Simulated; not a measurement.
# BGeO (quartet): one geometry, many settings

Aim: run BGeO (quartet) at one geometry under a spread of methods and options, and see what each costs and gives.

Method: the settings change from run to run; program: unnamed code, Gaussian basis.

32 further runs of the same task are left out: 6 for a known fault of the program, 11 that didn't finish, 15 set aside as unsound or not needed.

## Step 1: What is computed

The geometry is a PBE0/def2-TZVP stationary point (not a proven minimum). No spin-orbit coupling is included. The filled d shell of Ge may be among the frozen orbitals whatever the setting's name suggests; the logs give the count.

3 atoms, charge 0, spin multiplicity 4.

Atoms are counted from 1 here; the program's logs count them from 0.

Bond lengths: B1–Ge2 1.875 Å, Ge2–O3 1.621 Å. Angles: B1–Ge2–O3 180.0°.

As a file:

```
B     0.0000    0.0000    1.7904
Ge    0.0000    0.0000   -0.0845
O     0.0000    0.0000   -1.7059
```

## Step 2: CASCI(11,8)/STO-3G

The input, in.yaml:

```yaml
crystal:
  periodic: [false, false, false]
  atoms:
    - {symbol: B, position_ang: [0.000000, 0.000000, 1.790400]}
    - {symbol: Ge, position_ang: [0.000000, 0.000000, -0.084500]}
    - {symbol: O, position_ang: [0.000000, 0.000000, -1.705900]}
basis:
  gaussian: {orbitals: STO-3G}
magnetization: {spin_polarized: false, initial_magnetization: 3}
correlation: {active_space: {window: {electrons: 11, orbitals: 8}, fixed_orbitals: true}}
```

Command:

```console
dft run in.yaml --threads 1 --pin off --events-out ev --progress --plain --max-ram 2393MiB
```

The program printed:

```text
Functional definition: HF
  name "HF"
  cite "Fock, Z. Phys. 61, 126 (1930) doi:10.1007/BF01340294"
  parent pbe
  exchange = exact_x
  correlation = 0
314 factors; integrals over basis functions are off by at most 6.1e-5 eV
mean field evaluation 1: about -58489.1319 eV, gradient 3.0e1 eV
mean field evaluation 2: about -58489.1762 eV, gradient 3.0e1 eV
mean field evaluation 4: about -58495.5960 eV, gradient 7.9e0 eV
mean field evaluation 8: about -58496.9203 eV, gradient 9.8e-1 eV
mean field evaluation 16: about -58496.9364 eV, gradient 1.2e-6 eV
mean field evaluation 32: about -58494.1334 eV, gradient 5.0e0 eV
mean field evaluation 64: about -58494.4828 eV, gradient 9.4e-1 eV
mean field evaluation 96: about -58492.2242 eV, gradient 7.2e0 eV
mean field -58496.93641231 eV, -2149.7227625047 hartree, gradient 1.1e-6 eV, S^2 3.750000; 8 other end points of the search recorded, 0 dependent functions left out
reference -58496.93641231 eV, -2149.7227625047 hartree; 24, 21 occupied and 4, 7 virtual orbitals, 314 factors
state -58498.01909893 eV, -2149.7625505042 hartree
WARN: the results are in doubt because the space or a class takes a part of the degenerate orbitals at 8.3178 eV
Total energy: -58498.01909893 eV, -2149.7625505042 hartree
In doubt: the space or a class takes a part of the degenerate orbitals at 8.3178 eV
```

Run time: 0.93 s. Hardware: 1 thread of Arm Neoverse V2, shared host.

From the report: 150 determinants; active occupations 2.00, 1.99, 1.98, 1.93, 1.02, 1.01, 1.00, 0.07. Mind the lines of doubt at the end of the log.

## Step 3: CCSD on UHF/STO-3G

The input, in.yaml:

```yaml
crystal:
  periodic: [false, false, false]
  atoms:
    - {symbol: B, position_ang: [0.000000, 0.000000, 1.790400]}
    - {symbol: Ge, position_ang: [0.000000, 0.000000, -0.084500]}
    - {symbol: O, position_ang: [0.000000, 0.000000, -1.705900]}
basis:
  gaussian: {orbitals: STO-3G}
magnetization: {spin_polarized: true, initial_magnetization: 3}
correlation: {method: ccsd, electrons: outside_noble_gas, diis_vectors: 4}
accuracy: high
scf: {lower_state_search: full}
```

Launched as before.

The program printed, shortened:

```text
Functional definition: HF
  name "HF"
  cite "Fock, Z. Phys. 61, 126 (1930) doi:10.1007/BF01340294"
  parent pbe
[...]
419 factors; integrals over basis functions are off by at most 5.7e-9 eV
[...]
mean field -58497.62190973 eV, -2149.7479540703 hartree, gradient 2.4e-8 eV, S^2 4.116629; 29 other end points of the search recorded, 0 dependent functions left out
determinant -58497.62190973 eV, -2149.7479540703 hartree, with singles and doubles -58501.55471413 eV, -2149.8924819663 hartree
determinant -58497.45912996 eV, -2149.7419720241 hartree, with singles and doubles -58501.51132983 eV, -2149.8908876227 hartree
determinant -58496.59832422 eV, -2149.7103379966 hartree, with singles and doubles -58501.29451343 eV, -2149.8829197668 hartree
determinant -58496.59413598 eV, -2149.7101840817 hartree, with singles and doubles -58501.31625404 eV, -2149.8837187197 hartree
[...]
determinant -58497.45912996 eV, -2149.7419720241 hartree, with singles and doubles -58501.51484891 eV, -2149.8910169466 hartree
determinant -58496.59832422 eV, -2149.7103379966 hartree, with singles and doubles -58501.42796893 eV, -2149.8878241662 hartree
determinant -58496.59413598 eV, -2149.7101840817 hartree, with singles and doubles -58501.39884806 eV, -2149.8867539937 hartree
16 core orbitals not correlated, not the lowest: weight in the atoms' cores, before any rotation towards them, 0.749 or more for the frozen orbitals, at most 0.238 for the correlated occupied ones
reference -58497.62190973 eV, -2149.7479540703 hartree; 8, 5 occupied and 4, 7 virtual orbitals, 419 factors
second order -2.50217635 eV of doubles, -0.00000000 eV of singles
cycle   1  -3.95282239 eV  change   -1.7e-6 eV  update   4.8e-6
[...]
cycle  17  -3.95280506 eV  change  -5.9e-10 eV  update  5.2e-10
WARN: the results are in doubt because among natural orbitals full CI differs from the method by -0.237 eV
Total energy: -58501.57471479 eV, -2149.8932169768 hartree
In doubt: among natural orbitals full CI differs from the method by -0.237 eV
```

Run time: 5.5 s. Hardware: 1 thread of Arm Neoverse V2, shared host.

From the report: ⟨S²⟩ of the determinant 4.117 (pure quartet: 3.75); correlation -3.9528 eV; T1 0.089; largest double amplitude 0.18. The program marks this result as in doubt; its last lines say why.

## Step 4: CCSD(T) on ROHF/cc-pVDZ

The input, in.yaml:

```yaml
crystal:
  periodic: [false, false, false]
  atoms:
    - {symbol: B, position_ang: [0.000000, 0.000000, 1.790400]}
    - {symbol: Ge, position_ang: [0.000000, 0.000000, -0.084500]}
    - {symbol: O, position_ang: [0.000000, 0.000000, -1.705900]}
basis:
  gaussian: {orbitals: cc-pVDZ}
magnetization: {spin_polarized: false, initial_magnetization: 3}
correlation: {method: ccsd_t, electrons: valence}
```

Same command.

The program printed, shortened:

```text
Functional definition: HF
  name "HF"
  cite "Fock, Z. Phys. 61, 126 (1930) doi:10.1007/BF01340294"
  parent pbe
[...]
591 factors; integrals over basis functions are off by at most 1.1e-3 eV
[...]
mean field -59176.93030791 eV, -2174.7120772518 hartree, gradient 3.8e-6 eV, S^2 3.750000; 4 other end points of the search recorded, 0 dependent functions left out
[...]
determinant -59176.93030791 eV, -2174.7120772518 hartree, with singles and doubles -59186.20531361 eV, -2175.0529274241 hartree
determinant -59174.40854428 eV, -2174.6194041476 hartree, with singles and doubles -59183.27741299 eV, -2174.9453290612 hartree
determinant -59173.66034294 eV, -2174.5919082554 hartree, with singles and doubles -59182.39684987 eV, -2174.9129689635 hartree
11 core orbitals not correlated: weight in the atoms' cores, before any rotation towards them, 1.000 or more for the frozen orbitals, at most 0.000 for the correlated occupied ones
reference -59176.93030791 eV, -2174.7120772518 hartree; 13, 10 occupied and 31, 34 virtual orbitals, 591 factors
second order -9.03619121 eV of doubles, -0.02692623 eV of singles
cycle   1  -9.27832704 eV  change   -3.3e-3 eV  update   4.0e-3
[...]
cycle   8  -9.28206967 eV  change    8.4e-6 eV  update   1.4e-5
perturbative correction -0.47148019 eV, -0.0173265774 hartree
Total energy: -59186.68385778 eV, -2175.0705135982 hartree
```

Run time: 11 s. Hardware: 1 thread of Arm Neoverse V2, shared host.

From the report: correlation -9.7535 eV; T1 0.031; largest double amplitude 0.06.

## Step 5: CCSD/STO-3G

Edit in.yaml of step 4 so:

```diff
@@ -7,4 +7,5 @@
 basis:
-  gaussian: {orbitals: cc-pVDZ}
+  gaussian: {orbitals: STO-3G}
 magnetization: {spin_polarized: false, initial_magnetization: 3}
-correlation: {method: ccsd_t, electrons: valence}
+hamiltonian: {xc: {name: PBE0}, pseudopotentials: {relativity: none}}
+correlation: {method: ccsd, electrons: valence}
```

The command is unchanged.

The program printed, shortened:

```text
Functional definition: PBE0
  name "PBE0"
  cite "Adamo & Barone, J. Chem. Phys. 110, 6158 (1999) doi:10.1063/1.478522"
  cite "Perdew, Burke & Ernzerhof, Phys. Rev. Lett. 77, 3865 (1996) doi:10.1103/PhysRevLett.77.3865"
  parent pbe
[...]
314 factors; integrals over basis functions are off by at most 6.1e-5 eV
[...]
mean field -58538.49330941 eV, -2151.2499503050 hartree, gradient 3.0e-6 eV, S^2 3.750000; 3 other end points of the search recorded, 0 dependent functions left out
[...]
11 core orbitals not correlated: weight in the atoms' cores, before any rotation towards them, 0.999 or more for the frozen orbitals, at most 0.000 for the correlated occupied ones
reference -58495.64279782 eV, -2149.6752230491 hartree; 13, 10 occupied and 4, 7 virtual orbitals, 314 factors
second order -6.03350585 eV of doubles, -1.10138941 eV of singles
cycle   1  -4.21663307 eV  change     2.8e0 eV  update   3.6e-1
[...]
cycle  13  -5.85963052 eV  change    2.8e-5 eV  update   1.7e-5
WARN: these amplitudes may be one of several solutions (largest doubles amplitude 0.12, level shift 0.03 eV)
Total energy: -58501.50242834 eV, -2149.8905604990 hartree
```

It took 5.5 s on 1 thread of Arm Neoverse V2, shared host.

From the report: correlation -5.8596 eV; T1 0.037; largest double amplitude 0.12. The orbitals are Kohn-Sham ones, so correlation energy and T1 don't compare with those on Hartree-Fock orbitals. The report flags that the cluster equations may have other roots.

## Step 6: NEVPT2(5,8)/cc-pVDZ

The input, in.yaml:

```yaml
crystal:
  periodic: [false, false, false]
  atoms:
    - {symbol: B, position_ang: [0.000000, 0.000000, 1.790400]}
    - {symbol: Ge, position_ang: [0.000000, 0.000000, -0.084500]}
    - {symbol: O, position_ang: [0.000000, 0.000000, -1.705900]}
basis:
  gaussian: {orbitals: cc-pVDZ, point_charges: [{charge: 0.50, position_ang: [4.713, 0.575, 0.715]}]}
magnetization: {spin_polarized: false, initial_magnetization: 3}
correlation: {method: sc_nevpt2, electrons: outside_noble_gas, active_space: {window: {electrons: 5, orbitals: 8}}}
```

Launched as before.

The program printed, shortened:

```text
Functional definition: HF
  name "HF"
  cite "Fock, Z. Phys. 61, 126 (1930) doi:10.1007/BF01340294"
  parent pbe
[...]
591 factors; integrals over basis functions are off by at most 1.1e-3 eV
[...]
mean field -59176.85593375 eV, -2174.7093440515 hartree, gradient 3.8e-6 eV, S^2 3.750000; 3 other end points of the search recorded, 0 dependent functions left out
reference -59176.85593375 eV, -2174.7093440515 hartree; 24, 21 occupied and 31, 34 virtual orbitals, 591 factors
state -59178.00430175 eV, -2174.7515457972 hartree
state -59178.00430175 eV, -2174.7515457972 hartree; corrected -59185.26052288 eV, -2175.0182070053 hartree
state -59177.90323556 eV, -2174.7478316833 hartree
state -59177.90323556 eV, -2174.7478316833 hartree; corrected -59185.30894963 eV, -2175.0199866558 hartree
state -59177.90323556 eV, -2174.7478316833 hartree; corrected -59185.30894963 eV, -2175.0199866558 hartree
WARN: the results are in doubt because another end's mean lies 0.101 eV lower, and its corrected mean 0.048 eV higher
Total energy: -59185.30894963 eV, -2175.0199866558 hartree
In doubt: another end's mean lies 0.101 eV lower, and its corrected mean 0.048 eV higher
```

It took 15 s on 1 thread of Arm Neoverse V2, shared host.

From the report: 560 determinants; active occupations 1.96, 0.99, 0.99, 0.98, 0.04, 0.02, 0.01, 0.01. Mind the lines of doubt at the end of the log.

## Step 7: CISD/cc-pVDZ

The input, in.yaml:

```yaml
crystal:
  periodic: [false, false, false]
  atoms:
    - {symbol: B, position_ang: [0.000000, 0.000000, 1.790400]}
    - {symbol: Ge, position_ang: [0.000000, 0.000000, -0.084500]}
    - {symbol: O, position_ang: [0.000000, 0.000000, -1.705900]}
basis:
  gaussian: {orbitals: cc-pVDZ, point_charges: [{charge: 1.00, position_ang: [4.059, -0.100, -0.910]}]}
magnetization: {spin_polarized: false, initial_magnetization: 3}
correlation: {active_space: {ras: {orbitals: [5, 3, 31], electrons: 13, max_holes: 2, max_particles: 2}, fixed_orbitals: true}}
output: {forces: true}
```

Same command.

The program printed, shortened:

```text
Functional definition: HF
  name "HF"
  cite "Fock, Z. Phys. 61, 126 (1930) doi:10.1007/BF01340294"
  parent pbe
[...]
591 factors; integrals over basis functions are off by at most 1.1e-3 eV
[...]
mean field -59176.87472314 eV, -2174.7100345491 hartree, gradient 2.6e-6 eV, S^2 3.750000; 4 other end points of the search recorded, 0 dependent functions left out
reference -59176.87472314 eV, -2174.7100345491 hartree; 24, 21 occupied and 31, 34 virtual orbitals, 591 factors
state -59184.84839043 eV, -2175.0030614172 hartree
[...]
Total energy: -59184.84839043 eV, -2175.0030614172 hartree
Atom 0 at     0.000000     0.000000     1.790400 Å, force     0.113079    -0.002786     0.396620 eV/Å
Atom 1 at     0.000000     0.000000    -0.084500 Å, force    -0.495707     0.012213     0.481502 eV/Å
Atom 2 at     0.000000     0.000000    -1.705900 Å, force     0.394326    -0.009715    -0.775217 eV/Å
Dipole moment:    -0.194537     0.004793     0.498885 e Å
```

Run time: 18 s. Hardware: 1 thread of Arm Neoverse V2, shared host.

From the report: 317,889 determinants.

## Step 8: CASSCF(3,4)/cc-pVDZ

The input, in.yaml:

```yaml
crystal:
  periodic: [false, false, false]
  atoms:
    - {symbol: B, position_ang: [0.000000, 0.000000, 1.790400]}
    - {symbol: Ge, position_ang: [0.000000, 0.000000, -0.084500]}
    - {symbol: O, position_ang: [0.000000, 0.000000, -1.705900]}
basis:
  gaussian: {orbitals: cc-pVDZ}
magnetization: {spin_polarized: false, initial_magnetization: 3}
correlation: {active_space: {window: {electrons: 3, orbitals: 4}, states: [{multiplicity: 4, weights: [1, 1]}]}}
```

Same command.

The program printed:

```text
Functional definition: HF
  name "HF"
  cite "Fock, Z. Phys. 61, 126 (1930) doi:10.1007/BF01340294"
  parent pbe
  exchange = exact_x
  correlation = 0
1014 factors; integrals over basis functions are off by at most 1.9e-7 eV
mean field evaluation 1: about -59170.4234 eV, gradient 4.2e1 eV
mean field evaluation 2: about -59170.4653 eV, gradient 4.2e1 eV
mean field evaluation 4: about -59174.7501 eV, gradient 1.9e1 eV
mean field evaluation 8: about -59176.9024 eV, gradient 6.9e-1 eV
mean field evaluation 16: about -59176.9305 eV, gradient 9.5e-5 eV
mean field evaluation 32: about -59165.3483 eV, gradient 3.4e1 eV
mean field evaluation 64: about -59169.9500 eV, gradient 1.5e1 eV
mean field evaluation 96: about -59170.4509 eV, gradient 8.6e-1 eV
mean field -59176.93053344 eV, -2174.7120855397 hartree, gradient 4.0e-6 eV, S^2 3.750000; 3 other end points of the search recorded, 0 dependent functions left out
reference -59176.93053344 eV, -2174.7120855397 hartree; 24, 21 occupied and 31, 34 virtual orbitals, 1014 factors
state -59176.76897158 eV, -2174.7061482509 hartree
state -59172.69142088 eV, -2174.5563010265 hartree
Total energy: -59174.73019623 eV, -2174.6312246387 hartree
```

Run time: 11 s. Hardware: 1 thread of Arm Neoverse V2, shared host.

From the report: 4 determinants; active occupations (of the averaged states) 1.00, 1.00, 0.50, 0.50.

## Step 9: MP2 on ROHF/6-31G*

The input, in.yaml:

```yaml
crystal:
  periodic: [false, false, false]
  atoms:
    - {symbol: B, position_ang: [0.000000, 0.000000, 1.790400]}
    - {symbol: Ge, position_ang: [0.000000, 0.000000, -0.084500]}
    - {symbol: O, position_ang: [0.000000, 0.000000, -1.705900]}
basis:
  gaussian: {orbitals: "6-31G*"}
magnetization: {spin_polarized: false, initial_magnetization: 3}
hamiltonian: {pseudopotentials: {relativity: scalar}}
correlation: {method: mp2, electrons: outside_noble_gas}
output: {forces: true}
```

Same command.

The program printed, shortened:

```text
Functional definition: HF
  name "HF"
  cite "Fock, Z. Phys. 61, 126 (1930) doi:10.1007/BF01340294"
  parent pbe
[...]
573 factors; integrals over basis functions are off by at most 1.1e-3 eV
[...]
mean field -59644.71600064 eV, -2191.9028843829 hartree, gradient 2.9e-6 eV, S^2 3.750000; 6 other end points of the search recorded, 0 dependent functions left out
[...]
16 core orbitals not correlated: weight in the atoms' cores, before any rotation towards them, 0.985 or more for the frozen orbitals, at most 0.013 for the correlated occupied ones
reference -59644.71600064 eV, -2191.9028843829 hartree; 8, 5 occupied and 41, 44 virtual orbitals, 573 factors
second order -8.43844107 eV of doubles, -0.02927485 eV of singles
[...]
Total energy: -59653.18371657 eV, -2192.2140672036 hartree
Relativity: scalar
Atom 0 at     0.000000     0.000000     1.790400 Å, force    -0.000000    -0.000000     0.195451 eV/Å
Atom 1 at     0.000000     0.000000    -0.084500 Å, force     0.000000     0.000000     0.642941 eV/Å
Atom 2 at     0.000000     0.000000    -1.705900 Å, force    -0.000000    -0.000000    -0.838392 eV/Å
Dipole moment:     0.000000     0.000000     0.329445 e Å
```

Run time: 7.5 s. Hardware: 1 thread of Arm Neoverse V2, shared host.

## Step 10: CCSD(T) on UHF/6-31G*

The input, in.yaml:

```yaml
crystal:
  periodic: [false, false, false]
  atoms:
    - {symbol: B, position_ang: [0.000000, 0.000000, 1.790400]}
    - {symbol: Ge, position_ang: [0.000000, 0.000000, -0.084500]}
    - {symbol: O, position_ang: [0.000000, 0.000000, -1.705900]}
basis:
  gaussian: {orbitals: "6-31G*"}
magnetization: {spin_polarized: true, initial_magnetization: 3}
correlation: {method: ccsd_t, electrons: outside_noble_gas}
```

The command is unchanged.

The program printed, shortened:

```text
Functional definition: HF
  name "HF"
  cite "Fock, Z. Phys. 61, 126 (1930) doi:10.1007/BF01340294"
  parent pbe
[...]
574 factors; integrals over basis functions are off by at most 1.1e-3 eV
[...]
mean field -59169.76866822 eV, -2174.4488918475 hartree, gradient 3.2e-6 eV, S^2 3.774031; 5 other end points of the search recorded, 0 dependent functions left out
determinant -59169.76866822 eV, -2174.4488918475 hartree, with singles and doubles -59178.34479054 eV, -2174.7640585294 hartree
determinant -59167.50808666 eV, -2174.3658170075 hartree, with singles and doubles -59175.34056475 eV, -2174.6536552683 hartree
determinant -59166.88445120 eV, -2174.3428988269 hartree, with singles and doubles -59174.46767192 eV, -2174.6215770484 hartree
16 core orbitals not correlated: weight in the atoms' cores, before any rotation towards them, 0.985 or more for the frozen orbitals, at most 0.013 for the correlated occupied ones
reference -59169.76866822 eV, -2174.4488918475 hartree; 8, 5 occupied and 41, 44 virtual orbitals, 574 factors
second order -8.36516339 eV of doubles, -0.00000000 eV of singles
cycle   1  -8.57802684 eV  change   -1.9e-3 eV  update   2.4e-3
[...]
cycle   9  -8.57928852 eV  change    1.0e-5 eV  update   6.5e-6
perturbative correction -0.42077869 eV, -0.0154633317 hartree
Total energy: -59178.76873543 eV, -2174.7796382170 hartree
```

It took 16 s on 1 thread of Arm Neoverse V2, shared host.

From the report: ⟨S²⟩ of the determinant 3.774 (pure quartet: 3.75); correlation -9.0001 eV; T1 0.035; largest double amplitude 0.06.

## Step 11: All runs side by side

 † marks a result that the program doubts.

| level | correlated | functions | energy (eV) | time |
| --- | --- | --- | --- | --- |
| CASCI(11,8)/STO-3G † |  | 28 | -58498.0191 | 0.93 s |
| CCSD on UHF/STO-3G † | outside noble gas | 28 | -58501.5747 | 5.5 s |
| CCSD(T) on ROHF/cc-pVDZ | valence | 55 | -59186.6839 | 11 s |
| CCSD/STO-3G (on PBE0 orbitals) † | valence | 28 | -58501.5024 | 5.5 s |
| NEVPT2(5,8)/cc-pVDZ (beside a point charge) † | outside noble gas | 55 | -59185.3089 | 15 s |
| CISD/cc-pVDZ (beside a point charge) | outside noble gas | 55 | -59184.8484 | 18 s |
| CASSCF(3,4)/cc-pVDZ (mean of several states) |  | 55 | -59174.7302 | 11 s |
| MP2 on ROHF/6-31G* (relativity set) | outside noble gas | 65 | -59653.1837 | 7.5 s |
| CCSD(T) on UHF/6-31G* | outside noble gas | 65 | -59178.7687 | 16 s |

## Step 12: Summary of results

```
quantity                                       value
    runs                                           9
quickest                CASCI(11,8)/STO-3G †, 0.93 s
 slowest  CISD/cc-pVDZ (beside a point charge), 18 s
```

**Reading.** Total energies in different bases, with other cores or another treatment of relativity can't be set against each other. CISD/cc-pVDZ (beside a point charge) took 19 times as long as CASCI(11,8)/STO-3G †; the jobs differ in more than the method.
